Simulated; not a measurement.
Debugging a check of forces and pressure against finite differences of AgBiSeS (distorted cell) (the DFT code, driven from Python).

Script `fdcheck_agbises.py`:
```python
# -*- coding: utf-8 -*-
"""Forces and pressure of AgBiSeS against finite differences of the energy, distorted."""

import warnings

import dft as az
import numpy as np

VECTORS = np.array([
    [4.02425, 0.0, 0.0],
    [0.0, 4.02425, 0.0],
    [0.0, 0.0, 5.92235],
])
SITES = [
    ("Ag", (0.97446, 0.03262, 0.98947)),
    ("Bi", (0.49927, 0.4909, 0.49581)),
    ("Se", (0.49853, 0.49518, 0.99455)),
    ("S", (0.98361, 0.99434, 0.49851)),
]


def make_crystal(cell):
    crystal = az.Crystal(lattice=az.Lattice.of(cell))
    for symbol, position in SITES:
        crystal = crystal.atom(symbol, position)
    return crystal

warnings.simplefilter("ignore", az.DeckWarning)

def solve(crystal):
    return (
        crystal.calculation()
        .functional(az.Functional.LDA)
        .occupations("fixed")  # whole-number filling, right only where there is a gap
        .basis(540, xc_grid=2)
        .kpoints(4, 4, 2)  # sampling of the Brillouin zone
        .scf(tolerance=1e-09)
        .forces()
        .stress()
        .run(threads=1)
    ).report


centre = solve(make_crystal(VECTORS))
start = make_crystal(VECTORS)
# move one atom both ways along a Cartesian axis
print(f"force on atom 2 along y: analytic {centre['forces_ev_ang'][2][1]:.4f} eV/A")
for h in (0.005, 0.02):
    shift = np.eye(3)[1] * h @ np.linalg.inv(VECTORS)
    plus, minus = (solve(start.move(2, to=np.array(SITES[2][1]) + sign * shift))["lagrangian_ev"] for sign in (1, -1))
    print(f"  step {h} A: numerical {-(plus - minus) / (2 * h):.4f} eV/A")
# P = -dF/dV; the difference feels the change of the plane-wave count with the cell
volume = abs(np.linalg.det(VECTORS))
larger, smaller = (solve(make_crystal(VECTORS * (1 + sign * 0.005) ** (1 / 3)))["lagrangian_ev"] for sign in (1, -1))
numerical = -(larger - smaller) / (0.01 * volume) * 160.21766
print(f"pressure: analytic {np.trace(centre['stress_gpa']) / 3:.3f}, numerical {numerical:.3f} GPa")
```

```console
$ python fdcheck_agbises.py
RunWarning: iter 1: σ=0 fill of 28 bands saw a band overlap (occupied 9.5640 eV > unoccupied 9.5592 eV) — on an unconverged iterate often a transient of an unconverged empty band; one that stands at [...]
force on atom 2 along y: analytic 0.2859 eV/A
RunWarning: the bands overlap at the fill by count (28 filled at each k-point of a channel): the highest filled level, 9.543202 eV at k-index 4, stands 7.2e-4 eV over the lowest empty one, 9.542482 [...]
  step 0.005 A: numerical 0.2859 eV/A
  step 0.02 A: numerical 0.2858 eV/A
pressure: analytic -4.852, numerical -4.851 GPa
```
(Warnings from the package without file and line, shortened, repeats left out.)

The script ran to its end, but the result can't be trusted. Why?

The fault: fixed occupations, though the bands overlap at this level of theory. Mended:

```diff
--- before
+++ after
@@ -33,3 +33,3 @@
         .functional(az.Functional.LDA)
-        .occupations("fixed")  # whole-number filling, right only where there is a gap
+        .occupations("fermi_dirac", width=0.1)  # fractional filling near the Fermi level
         .basis(540, xc_grid=2)
```

The mended script runs so:

```console
$ python fdcheck_agbises.py
force on atom 2 along y: analytic 0.2355 eV/A
  step 0.005 A: numerical 0.2355 eV/A
  step 0.02 A: numerical 0.2355 eV/A
pressure: analytic -4.674, numerical -4.673 GPa
```

What to keep in mind:
- For a metal this k-point mesh is coarse: on a finer one energies can move by several to tens of meV an atom and pressures by half a GPa or more, differences at one mesh by less.
- The program warned that this SCF threshold is loose for forces or stresses.
- Pressure is positive in compression.
- Spin-orbit coupling, which matters for elements this heavy, is left out.
- The cell is a database structure, distorted on purpose.
- The central difference errs as the square of the step, so the shorter step is the fairer test; what remains comes from the finite grid and the SCF threshold.
- The script silences the warnings on its input, which a real study should read.
- Finished in 64 s on 1 thread of Arm Neoverse V1, on a shared host, peak memory 0.47 GiB.
